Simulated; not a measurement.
# Sc: stress in a strained cell

Sc is deformed so: equal xx and yy strain of +1 %. What stress and forces result, by LAPW, PAW and all-electron datasets made for the crystal?

Computed with an electronic-structure code (DFT PBEsol, scalar-relativistic, unless a step's input says otherwise).

## 1. Starting point

Symmetry: Fm-3m, No. 225, cubic system. The conventional cell has a = 4.541 Å, b = 4.541 Å, c = 4.541 Å, α = 90.00°, β = 90.00°, γ = 90.00°. Sc (site symmetry m-3m) has 12 Sc at 3.21 Å as nearest neighbours.

As a file:

```cif
data_structure
_symmetry_space_group_name_H-M 'Fm-3m'
_symmetry_Int_Tables_number 225
_cell_length_a 4.5410
_cell_length_b 4.5410
_cell_length_c 4.5410
_cell_angle_alpha 90.000
_cell_angle_beta 90.000
_cell_angle_gamma 90.000
_cell_volume 93.64
loop_
_atom_site_label
_atom_site_type_symbol
_atom_site_symmetry_multiplicity
_atom_site_Wyckoff_symbol
_atom_site_fract_x
_atom_site_fract_y
_atom_site_fract_z
_atom_site_occupancy
Sc1 Sc 4 a 0.00000 0.00000 0.00000 1
```

The file gives the conventional cell by its symmetry; the runs use the cell typed in the input.

## 2. The deformed structure

Space group Fm-3m before, I4/mmm after.

## 3. LAPW, all electrons

input.yaml

```yaml
crystal:
  lattice:
    - [0.0, 2.293205, 2.2705]
    - [2.293205, 0.0, 2.2705]
    - [2.293205, 2.293205, 0.0]
  atoms:
    - { symbol: Sc, position: [0.0, 0.0, 0.0] }
kpoints:
  mp_grid: { grid: [12, 12, 12] }
  band_path:
    path:
      - [0.0, 0.0, 0.0]
      - [0.0, 0.5, 0.5]
      - [0.25, 0.75, 0.5]
      - [0.0, 0.5, 0.0]
      - [0.0, 0.0, 0.0]
      - [0.5, 0.5, 0.0]
      - [0.3775125, 0.6224875, 0.0]
      - [-0.3775125, 0.3775125, 0.0]
      - [0.0, 0.0, 0.0]
    npoints: 5
scf:
  occupations: { method: fermi_dirac, width: 0.03 }
hamiltonian:
  xc: pbesol
  pseudopotentials: { kind: all_electron, lapw: { basis_error: 0.00025 } }
output:
  forces: true
  stress: true
  eigenvalues: true
```

Command:

```bash
> dft run input.yaml --threads 1 --pin off --max-ram 3072MiB --backend cpu --events-out ev --progress --plain --runs-dir out
```

Standard output, cut to the lines that bear on the results:

```text
LAPW: plane waves up to 7.205 Å⁻¹, error target 2.5e-4 eV per atom; small_component_spin mean_spin; Sc in spheres of 1.614 Å, 11 of its electrons in bands, Dirac shells []
[...]
Pseudopotentials: kind: all_electron
Pseudopotential: Sc, LAPW, valence charge 11, Koelling and Harmon's equation, gaussian nucleus
Functional definition: PBEsol
[...]
Crystal: 1 atoms, lattice volume = 23.880 Å³
Basis set: ecut = 197.80809542032037 eV, 169 PW (Γ), exchange–correlation at level 2
Bands: 10, of which v1, the nominal top of the filled ones, is band 6 counted from 1 (5 counted from 0)
Symmetry: 16 space group operations
Space group: I4/mmm (ITA 139), of the structure as read, at distance tolerance 2.9e-5 Å
k-points: 163 of 1728
[...]
SCF iter   1: F=—  HF=-20771.128359 eV  |F-HF|=—  |Δ(HF+E_count)|=         —  Δρ=1.05e-2  dr2=2.52e-2  ethr=2.26e-4  ⟨swp⟩=3.0  Hψ=12339  notcnv=0
[...]
SCF iter   5: F=-20771.080533 eV  HF=-20771.080533 eV  |F-HF|=5.09e-8  |Δ(HF+E_count)|=   7.12e-7  Δρ=1.05e-5  dr2=2.11e-8  ethr=2.55e-8  ⟨swp⟩=2.0  Hψ=4686  notcnv=0
[...]
NSCF: frozen V_eff on 41 k-points
SCF converged after 5 iterations
Free energy (F): -20771.080533 eV
[...]
E sigma→0 (E₀):  -20771.078081 eV
Entropy (-TS):   -0.004904 eV (-4.904 meV/atom)
Fermi energy:    9.895574 eV
[...]
--- Forces (eV/Å), atoms counted from 1 ---
  atom   1  Sc    -0.00000000     0.00000000     0.00000000
[...]
--- Stress (GPa, compression-positive) ---
       -0.713881       0.000000       0.000000
        0.000000      -0.713881       0.000000
        0.000000       0.000000      -0.389329
  P = ⅓ Tr σ = -0.6057 GPa (-6.057 kbar)
--- Band table (eV; the first three rows and the last of 163) ---
  k-point 0: bands = ["-39.2472", "-17.7277", "-17.7277", "-17.7272", "4.6462", "11.4955", "11.4955", "11.5610", "12.9194", "12.9972"]
[...]
```

Wall time 5 s (1 thread of Intel Xeon 6975P-C (Granite Rapids), shared host); peak memory 0.33 GiB.

This run gives: pressure -0.61 GPa; no gap.

## 4. PAW with frozen cores

input.yaml

```yaml
crystal:
  lattice:
    - [0.0, 2.293205, 2.2705]
    - [2.293205, 0.0, 2.2705]
    - [2.293205, 2.293205, 0.0]
  atoms:
    - { symbol: Sc, position: [0.0, 0.0, 0.0] }
kpoints:
  mp_grid: { grid: [12, 12, 12] }
scf:
  occupations: { method: fermi_dirac, width: 0.03 }
hamiltonian:
  xc: pbesol
  pseudopotentials: { kind: paw }
output:
  forces: true
  stress: true
  eigenvalues: true
  efg: { contact_densities: true }
```

Command:

```bash
> dft run input.yaml --threads 1 --pin off --max-ram 3072MiB --backend cpu --events-out ev --progress --plain --runs-dir out
```

Standard output, cut to the lines that bear on the results:

```text
[...]
Pseudopotentials: kind: paw
Pseudopotential: Sc, paw, valence charge 11, recommended cutoff 420 eV (normal)
[... 1 set-up line as earlier in the session ...]
[...]
Crystal: 1 atoms, lattice volume = 23.880 Å³
Basis set: ecut = 420 eV, 459 PW (Γ), exchange–correlation on 48×48×48 points (8 copies of the dense FFT grid, shifted against one another)
Bands: 10, of which v1, the nominal top of the filled ones, is band 6 counted from 1 (5 counted from 0)
[... 2 set-up lines as earlier in the session ...]
k-points: 163 of 1728
[...]
SCF iter   1: F=—  HF=-2111.326091 eV  |F-HF|=—  |Δ(HF+E_count)|=         —  Δρ=3.57e-3  dr2=2.40e-3  ethr=1.77e-3  ⟨swp⟩=4.3  Hψ=8486  notcnv=0
[...]
SCF iter   6: F=-2111.324828 eV  HF=-2111.324828 eV  |F-HF|=4.09e-12  |Δ(HF+E_count)|=   2.00e-9  Δρ=4.07e-7  dr2=9.68e-12  ethr=4.51e-11  ⟨swp⟩=2.2  Hψ=4987  notcnv=0
[...]
SCF converged after 6 iterations
Free energy (F): -2111.324828 eV
[...]
E sigma→0 (E₀):  -2111.322384 eV
Entropy (-TS):   -0.004888 eV (-4.888 meV/atom)
Fermi energy:    9.574515 eV
[...]
--- Forces (eV/Å), atoms counted from 1 ---
  atom   1  Sc    -0.00000000     0.00000000     0.00000000
[...]
--- Stress (GPa, compression-positive) ---
       -0.714814       0.000000       0.000000
        0.000000      -0.714814      -0.000000
        0.000000       0.000000      -0.389908
  P = ⅓ Tr σ = -0.6065 GPa (-6.065 kbar)
--- PAW observables at the nuclei: V_zz in 10²¹ V/m², potentials from the cell's mean, atoms counted from 1 ---
  atom   1  Sc V_zz =    +0.033081   η = 0.0000   by run symmetry: allowed
            electrostatic potential = -2368.671017 V   contact ρ = 48433.118604 e/Å³
--- Band table (eV; the first three rows and the last of 163) ---
  k-point 0: bands = ["-39.5668", "-18.0491", "-18.0491", "-18.0486", "4.3249", "11.1753", "11.1753", "11.2408", "12.5995", "12.6774"]
[...]
```

Run time: 1.7 s. Hardware: 1 thread of Intel Xeon 6975P-C (Granite Rapids), shared host; peak memory 0.38 GiB.

Result: pressure -0.61 GPa; no gap; Vzz Sc 0.03 (η = 0.00) (10²¹ V/m²).

## 5. Datasets made for this crystal

Changes to input.yaml since step 4:

```diff
@@ -13,3 +13,3 @@
   xc: pbesol
-  pseudopotentials: { kind: paw }
+  pseudopotentials: { kind: all_electron, datasets: crystal }
 output:
```

Command:

```bash
> dft run input.yaml --threads 1 --pin off --max-ram 3072MiB --backend cpu --events-out ev --progress --plain --runs-dir out
```

Standard output, cut to the lines that bear on the results:

```text
[...]
band count auto-derived: 11 (N_el = 11.0; filled up to band 6; 10 by the electrons, moments and atoms)
[...]
[... 1 set-up line as earlier in the session ...]
Pseudopotential: Sc, paw, valence charge 11, recommended cutoff 220 eV (normal), Koelling and Harmon's equation, gaussian nucleus
[... 1 set-up line as earlier in the session ...]
[...]
Crystal: 1 atoms, lattice volume = 23.880 Å³
Basis set: ecut = 220 eV, 169 PW (Γ), exchange–correlation on 32×32×32 points (8 copies of the dense FFT grid, shifted against one another)
Bands: 11, of which v1, the nominal top of the filled ones, is band 6 counted from 1 (5 counted from 0)
[... 2 set-up lines as earlier in the session ...]
k-points: 163 of 1728
[...]
In the spheres:  the bands' charges fall short by 3.8e-7 e at most (sound up to 1e-3)
Fermi energy:    9.895504 eV
[...]
  The terms above E_closure are by the made datasets' own strengths, without shells solved beside the bands.
--- Forces (eV/Å), atoms counted from 1 ---
  atom   1  Sc    -0.00000000     0.00000000     0.00000000
[...]
--- Stress (GPa, compression-positive) ---
       -0.714554       0.000000       0.000000
        0.000000      -0.714554       0.000000
        0.000000       0.000000      -0.390091
  P = ⅓ Tr σ = -0.6064 GPa (-6.064 kbar)
--- PAW observables at the nuclei: V_zz in 10²¹ V/m², potentials from the cell's mean, atoms counted from 1 ---
  atom   1  Sc V_zz =    +0.034129   η = 0.0000   by run symmetry: allowed
            electrostatic potential = -2367.276852 V   contact ρ = 48478.493323 e/Å³
--- Band table (eV; the first three rows and the last of 163) ---
  k-point 0: bands = ["-39.2475", "-17.7280", "-17.7280", "-17.7275", "4.6463", "11.4953", "11.4953", "11.5608", "12.9192"]
[...]
```

Run time: 3.8 s. Hardware: 1 thread of Intel Xeon 6975P-C (Granite Rapids), shared host; peak memory 0.35 GiB.

Result: pressure -0.61 GPa; no gap; Vzz Sc 0.03 (η = 0.00) (10²¹ V/m²).

## 6. Stress and forces compared

Stress (GPa, compression positive):

```
          method     xx     yy     zz    yz    xz    xy
            LAPW  -0.71  -0.71  -0.39  0.00  0.00  0.00
             PAW  -0.71  -0.71  -0.39  0.00  0.00  0.00
crystal datasets  -0.71  -0.71  -0.39  0.00  0.00  0.00
```

| method | pressure (GPa) | Vzz Sc (10²¹ V/m²) | SCF cycles, all passes |
| --- | --- | --- | --- |
| LAPW | -0.61 | – | 5 |
| PAW | -0.61 | 0.03 | 6 |
| crystal datasets | -0.61 | 0.03 | 7 |

## 7. What came out

```
                                 quantity                                              value
                                 pressure  LAPW -0.61, PAW -0.61, crystal datasets -0.61 GPa
largest shear or deviatoric stress (LAPW)                                           0.22 GPa
```

What this shows: The largest part of the stress beyond the pressure is 0.22 GPa in size, in the zz component. No run of the undeformed cell stands beside it, so the pressure holds what the given cell had before the change. PAW: stress within 0.01 GPa of LAPW. Crystal datasets: stress within 0.01 GPa of LAPW.
